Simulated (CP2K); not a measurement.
# r2SCAN/TZV2P-MOLOPT-SCAN-GTH (core potential) run of CBr2F2 (SMILES FC(F)(Br)Br)

Aim: the energy change on altering one bond length of CBr2F2 at r2SCAN/TZV2P-MOLOPT-SCAN-GTH (core potential), from 2 runs. 

Program for the calculation: CP2K 2026.2.

**What was measured.**

From NIST CCCBDB, for the gas: dipole moment 0.66 D.

The results are compared with them further down.

## Step 1: The molecule

CBr2F2: 5 atoms, total charge 0, spin state singlet. SMILES: `FC(F)(Br)Br`. The shape is that of a PBE0-D4/def2-TZVP optimisation.

Bond lengths: F1–C2 1.324 Å, C2–F3 1.324 Å, C2–Br4 1.933 Å, C2–Br5 1.933 Å. Angles: F1–C2–F3 108.1°, F1–C2–Br4 109.2°, F1–C2–Br5 109.2°, F3–C2–Br4 109.2°, F3–C2–Br5 109.2°, Br4–C2–Br5 111.7°.

## Step 2: A single-point energy at r2SCAN/TZV2P-MOLOPT-SCAN-GTH (core potential)

mol.inp

```
&FORCE_EVAL
    METHOD QS
    &DFT
        BASIS_SET_FILE_NAME BASIS_MOLOPT_UZH
        POTENTIAL_FILE_NAME POTENTIAL_UZH
        &QS
            METHOD GPW
            EPS_DEFAULT 1.0E-10
        &END QS
        &MGRID
            CUTOFF 550
            REL_CUTOFF 50
            NGRIDS 4
        &END MGRID
        &POISSON
            PERIODIC NONE
            POISSON_SOLVER MULTIPOLE
        &END POISSON
        &SCF
            SCF_GUESS ATOMIC
            EPS_SCF 1.0E-06
            MAX_SCF 150
            ADDED_MOS 5
            &DIAGONALIZATION
                ALGORITHM STANDARD
            &END DIAGONALIZATION
            &MIXING
                METHOD DIRECT_P_MIXING
                ALPHA 0.4
            &END MIXING
        &END SCF
        &XC
            &XC_FUNCTIONAL
                &MGGA_X_R2SCAN
                &END MGGA_X_R2SCAN
                &MGGA_C_R2SCAN
                &END MGGA_C_R2SCAN
            &END XC_FUNCTIONAL
        &END XC
        &PRINT
            &MOMENTS
                PERIODIC F
                REFERENCE COM
                MAX_MOMENT 1
            &END MOMENTS
            &MO ON
                ENERGIES T
                OCCUPATION_NUMBERS T
                NDIGITS 6
                &EACH
                    QS_SCF 0
                &END EACH
                ADD_LAST NUMERIC
            &END MO
            &HIRSHFELD OFF
            &END HIRSHFELD
        &END PRINT
    &END DFT
    &SUBSYS
        &CELL
            ABC 8.9 9.7 9.6
            PERIODIC NONE
        &END CELL
        &COORD
            F     -0.970400    -0.113400     0.986300
            C      0.004800    -0.087600     0.090900
            F      0.914800    -0.981400     0.446600
            Br    -0.709300    -0.561200    -1.642100
            Br     0.810000     1.669900     0.077000
        &END COORD
        &TOPOLOGY
            &CENTER_COORDINATES
            &END CENTER_COORDINATES
        &END TOPOLOGY
        &KIND F
            BASIS_SET TZV2P-MOLOPT-SCAN-GTH-q7
            POTENTIAL GTH-SCAN-q7
        &END KIND
        &KIND C
            BASIS_SET TZV2P-MOLOPT-SCAN-GTH-q4
            POTENTIAL GTH-SCAN-q4
        &END KIND
        &KIND Br
            BASIS_SET TZV2P-MOLOPT-SCAN-GTH-q7
            POTENTIAL GTH-SCAN-q7
        &END KIND
    &END SUBSYS
&END FORCE_EVAL

&GLOBAL
    PROJECT mol
    RUN_TYPE ENERGY
    PRINT_LEVEL MEDIUM
&END GLOBAL
```

Launch:

```
$ OMP_NUM_THREADS=1 cp2k.psmp -i mol.inp > mol.out 2>&1
```

Output:

```text
CP2K| version string:                                       CP2K version 2026.2
[...]
 GLOBAL| Method name                                                        CP2K
[...]
 GLOBAL| Run type                                                         ENERGY
[...]
 DFT| Spin restricted Kohn-Sham (RKS) calculation                            RKS
 DFT| Multiplicity                                                             1
[...]
 DFT| Charge                                                                   0
[...]
 FUNCTIONAL| MGGA_X_R2SCAN:
[...]
 FUNCTIONAL| MGGA_C_R2SCAN:
[...]
 QS| Method:                                                                 GPW
[...]
 QS| Density cutoff [a.u.]:                                                275.0
[...]
 QS| Relative density cutoff [a.u.]:                                        25.0
[...]
                             - Atoms:                                          5
[...]
                             - Spherical basis functions:                    145
[...]
 Number of electrons:                                                         32
[...]
     1 P_Mix/Diag. 0.40E+00    1.9     0.59521407       -81.2478313339 -8.12E+01
[...]
    12 DIIS/Diag.  0.88E-06    2.3     0.00000035       -81.0080622967 -6.70E-10
  *** SCF run converged in    12 steps ***
[...]
  Overlap energy of the core charge distribution:               0.00000002068637
  Self energy of the core charge distribution:               -198.98412989918546
  Core Hamiltonian energy:                                     52.76709760765814
  Hartree energy:                                              81.46155045086344
  Exchange-correlation energy:                                -16.25258047672834
  Total energy:                                               -81.00806229670584
[...]
                     Mulliken Population Analysis
 #  Atom  Element  Kind  Atomic population                           Net charge
       1     F        1          7.135040                             -0.135040
       2     C        2          3.635445                              0.364555
       3     F        1          7.135277                             -0.135277
       4     Br       3          7.047333                             -0.047333
       5     Br       3          7.046905                             -0.046905
 # Total charge                             32.000000                 -0.000000
[...]
  Dipole moment [Debye]
    X=  0.1147514E-01 Y=  0.1900987E+00 Z= -0.2519633E+00  Total=      0.3158397
 ENERGY| Total FORCE_EVAL ( QS ) energy [hartree]            -81.008062296705845
[...]
```

Run time: 30 s. Hardware: 1 thread of Arm Neoverse V2, shared host; peak memory 1 GiB.

## Step 3: The distorted shape at the same level

run.inp

```
&global
 project_name run
 run_type ENERGY
 print_level MEDIUM
&end global

&force_eval
 method QUICKSTEP
 &dft
  basis_set_file_name BASIS_MOLOPT_UZH
  potential_file_name POTENTIAL_UZH
  charge 0
  multiplicity 1
  &qs
   method GPW
   eps_default 1.0E-10
  &end qs
  ! real-space grids
  &mgrid
   cutoff 550
   rel_cutoff 50
   ngrids 4
  &end mgrid
  &poisson
   periodic NONE
   poisson_solver MULTIPOLE
  &end poisson
  ! self-consistent field
  &scf
   scf_guess ATOMIC
   eps_scf 1.0E-06
   max_scf 30
   &ot ON
    minimizer DIIS
    preconditioner FULL_ALL
   &end ot
   &outer_scf
    eps_scf 1.0E-06
    max_scf 10
   &end outer_scf
  &end scf
  ! functional
  &xc
   &xc_functional
    &mgga_x_r2scan
    &end mgga_x_r2scan
    &mgga_c_r2scan
    &end mgga_c_r2scan
   &end xc_functional
  &end xc
  &print
   &moments
    periodic F
    reference COM
    max_moment 1
   &end moments
   &mo_cubes
    nlumo 3
    nhomo -1
    write_cube F
   &end mo_cubes
   &hirshfeld OFF
   &end hirshfeld
  &end print
 &end dft
 &subsys
  ! box in angstrom
  &cell
   abc [angstrom] 9 10.2 9.6
   periodic NONE
  &end cell
  &coord
   F      3.489018     4.378720     6.114200
   C      4.464218     4.404519     5.218800
   F      5.374218     3.510719     5.574500
   Br     3.750118     3.930920     3.485800
   Br     5.510982     6.689280     5.200730
  &end coord
  &kind F
   basis_set TZV2P-MOLOPT-SCAN-GTH-q7
   potential GTH-SCAN-q7
  &end kind
  &kind C
   basis_set TZV2P-MOLOPT-SCAN-GTH-q4
   potential GTH-SCAN-q4
  &end kind
  &kind Br
   basis_set TZV2P-MOLOPT-SCAN-GTH-q7
   potential GTH-SCAN-q7
  &end kind
 &end subsys
&end force_eval
```

Launch:

```
$ OMP_NUM_THREADS=1 cp2k.psmp -i run.inp -o run.out
```

Output (excerpt; [...] marks lines left out):

```text
CP2K| version string:                                       CP2K version 2026.2
[...]
 GLOBAL| Method name                                                        CP2K
[...]
 GLOBAL| Run type                                                         ENERGY
[...]
 DFT| Spin restricted Kohn-Sham (RKS) calculation                            RKS
 DFT| Multiplicity                                                             1
[...]
 DFT| Charge                                                                   0
[...]
 FUNCTIONAL| MGGA_X_R2SCAN:
[...]
 FUNCTIONAL| MGGA_C_R2SCAN:
[...]
 QS| Method:                                                                 GPW
[...]
 QS| Density cutoff [a.u.]:                                                275.0
[...]
 QS| Relative density cutoff [a.u.]:                                        25.0
[...]
                             - Atoms:                                          5
[...]
                             - Spherical basis functions:                    145
[...]
 Number of electrons:                                                         32
[...]
     1 OT DIIS     0.15E+00    2.0     0.09110807       -79.2966469138 -7.93E+01
[...]
    25 OT DIIS     0.15E+00    2.3     0.00000058       -80.9653711593 -4.10E-09
  *** SCF run converged in    25 steps ***
[...]
  Overlap energy of the core charge distribution:               0.00000001369078
  Self energy of the core charge distribution:               -198.98412989918546
  Core Hamiltonian energy:                                     52.40539893334930
  Hartree energy:                                              81.72938618207444
  Exchange-correlation energy:                                -16.11602638919907
  Total energy:                                               -80.96537115927003
[...]
                     Mulliken Population Analysis
 #  Atom  Element  Kind  Atomic population                           Net charge
       1     F        1          7.097591                             -0.097591
       2     C        2          3.676008                              0.323992
       3     F        1          7.098780                             -0.098780
       4     Br       3          6.970311                              0.029689
[...]
 HOMO - LUMO gap [eV] :    2.223195
 ENERGY| Total FORCE_EVAL ( QS ) energy [hartree]            -80.965371159270035
[...]
```

Wall time 62 s (1 thread of Arm Neoverse V2, shared host); peak memory 1.1 GiB.

## Step 4: Outcome

At r2SCAN/TZV2P-MOLOPT-SCAN-GTH (core potential):

| quantity | value |
| --- | --- |
| first shape: total energy | -81.00806 Eh |
| first shape: dipole moment | 0.32 D |
| first shape: HOMO energy | -7.53 eV |
| first shape: LUMO energy | -2.53 eV |
| first shape: HOMO–LUMO gap | 5.00 eV |
| distorted shape: total energy | -80.96537 Eh |
| distorted shape: dipole moment | 2.04 D |
| distorted shape: HOMO energy | -7.22 eV |
| distorted shape: LUMO energy | -4.99 eV |
| distorted shape: HOMO–LUMO gap | 2.22 eV |
| energy change with the C2–Br5 bond stretched from 1.933 to 2.513 Å | 1.162 eV |

**Reading.** With the C2–Br5 bond stretched from 1.933 to 2.513 Å the energy rises by 1.16 eV (27 kcal/mol). The first shape isn't relaxed at this level, so the change isn't measured from a minimum. The measured dipole moment is 0.66 D (NIST CCCBDB); the computed value is 0.34 D (52 %) too low.
